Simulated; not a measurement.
VOs:

```xyz
2
Lattice="3.0166 0.0000 0.0000 0.0000 3.0166 0.0000 0.0000 0.0000 3.0166" Properties=species:S:1:pos:R:3 pbc="T T T"
Os    1.5083    1.5083    1.5083
V     0.0000    0.0000    0.0000
```

The cell comes from a database or a generator and needn't be the stable form of this composition.

Program: an electronic-structure code. Alike in all runs: potentials or basis built-in PAW; cell as given. Hardware: 2 threads of Arm Neoverse V2, on a shared host.

Q: Order these runs on this cell by their wall time, lowest first.
A. task optical spectrum; level PBEsol+U; spin non-collinear, ferromagnetic start, SOC; U Os d U = 1.0 eV, V d U = 0.0 eV; k mesh 7 × 7 × 7; cutoff (eV) 420; smearing gaussian 0.1 eV; broadening 0.05 eV; hubbard projectors ortho-atomic (the default); double counting fll (the default)
B. task single point; level r2SCAN+D4; spin non-collinear, antiferromagnetic start; k mesh 7 × 7 × 7; cutoff (eV) 500; smearing fermi-dirac 0.05 eV
C. task single point; level LDA; spin collinear, ferromagnetic start; k mesh 9 × 9 × 9; cutoff (eV) 420; smearing gaussian 0.1 eV

A: C (3.9 s), B (10 s), A (1600 s).

Caveats: the magnetic or orbital state may not be the lowest (some runs); the starting moments weren't kept (some runs); moments are unreliable in this version under spin-orbit coupling with a hybrid or U, so they aren't listed (some runs); spectra need much finer meshes, so this one isn't converged (some runs); independent-particle spectra lack excitons (some runs); the intraband (Drude) part of a metal's response may be missing (some runs).
